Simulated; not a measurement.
# NaMgF3 (Pm-3m): frozen displacement of one atom in Python

Wanted for NaMgF3 (Pm-3m): a frozen displacement of one atom.

The COD cell was measured well above room temperature, so it is larger than a cold one.

Computed with an electronic-structure code, driven from Python. Level of theory: DFT PBEsol, plane waves, PAW.

## 1. Starting point

The structure is cubic, space group Pm-3m (No. 221). The conventional cell has a = 3.876 Å, b = 3.876 Å, c = 3.876 Å, α = 90.00°, β = 90.00°, γ = 90.00°. Na (site symmetry m-3m) has 12 F at 2.74 Å as nearest neighbours. Mg (site symmetry m-3m) is surrounded by 6 F at 1.94 Å. F (site symmetry 4/mmm) is surrounded by 2 Mg at 1.94 Å and 4 Na at 2.74 Å.

The script reads namgf3.extxyz:

```xyz
5
Lattice="3.876 0.0 0.0 0.0 3.876 0.0 0.0 0.0 3.876" Properties=species:S:1:pos:R:3 pbc="T T T"
Na    0.00000000    0.00000000    0.00000000
Mg    1.93800000    1.93800000    1.93800000
F     1.93800000    1.93800000    0.00000000
F     0.00000000    1.93800000    1.93800000
F     1.93800000    0.00000000    1.93800000
```

## 2. The code

Contents of namgf3.py:

```python
import warnings

import dft
import numpy as np

FUNCTIONAL = "pbesol"
ECUT = 380
MESH = (5, 5, 5)
SMEARING = "fixed"
SCF_TOL = 1e-08
MAX_ITERATIONS = 200

warnings.simplefilter("ignore", dft.DeckWarning)

structure = dft.Crystal.from_extxyz("namgf3.extxyz")

inverse = np.linalg.inv(np.array(structure.lattice.vectors))
home = np.array(structure.sites[2].position)
values = np.linspace(-0.02, 0.02, 5)
energies, pulls = [], []
for shift in values:
    moved = structure.move(2, to=home + shift * inverse[2])
    calculation = (
        moved.calculation()
        .functional(FUNCTIONAL)
        .basis(ECUT)
        .accuracy("low")
        .kpoints(*MESH, center="gamma")
        .occupations(SMEARING)
        .eigensolver("davidson")
        .scf(tolerance=SCF_TOL, max_iterations=MAX_ITERATIONS)
        .forces()
    )
    rep = calculation.run(threads=1, backend="cpu").report
    energies.append(rep["free_energy_ev"])
    pulls.append(rep["forces_ev_ang"][2][2])

print("shift (A)   dE (eV)   force along z (eV/A)")
for shift, e, f in zip(values, energies, pulls):
    print(f"{shift:8.3f} {e - energies[2]:10.5f} {f:12.4f}")
print(f"stiffness from energies {2 * np.polyfit(values, energies, 2)[0]:.3f}, from forces {-np.polyfit(values, pulls, 1)[0]:.3f} eV/A^2")
```

## 3. Running it

The run is started by

```sh
> python namgf3.py
```

Log:

```text
shift (A)   dE (eV)   force along z (eV/A)
  -0.020    0.00313       0.3129
  -0.010    0.00078       0.1562
   0.000    0.00000       0.0000
   0.010    0.00078      -0.1562
   0.020    0.00313      -0.3129
stiffness from energies 15.632, from forces 15.640 eV/A^2
```

Wall time 19 s (1 thread of Arm Neoverse V1, shared host); peak memory 0.35 GiB.

Lines on the test bed's own set-up are left out of the output.

## 4. What each run gave

The 5 runs, in the order started:

| run | shift of atom 3 from run 1 (Å) | energy from run 3 (meV/atom) | gap on the mesh (eV) | SCF cycles | CPU time (s) |
| --- | --- | --- | --- | --- | --- |
| 1 | 0.000 | 0.63 | 6.18 | 7 | 4.5 |
| 2 | 0.010 | 0.16 | 6.18 | 7 | 3.6 |
| 3 | 0.020 | 0.00 | 6.18 | 7 | 1.1 |
| 4 | 0.030 | 0.16 | 6.18 | 7 | 3.6 |
| 5 | 0.040 | 0.63 | 6.18 | 7 | 4.3 |

## 5. Outcome

```
                                    quantity          value
                               runs compared              5
                             range of energy  0.63 meV/atom
lowest point, shift of atom 3 from run 1 (Å)          0.020
```

What this shows: The curvature of the energy gives 15.632 eV/Å² and the slope of the force 15.640 eV/Å², a positive curvature. Reading the output:
- The cutoff lies under the one recommended for these potentials.
- Of the deposited cell: it was measured well above room temperature.
- All periodic images of the atom move with it, so the curvature is one diagonal element of the zone-centre force constants and no normal mode; a positive value doesn't exclude soft modes in which several atoms move.
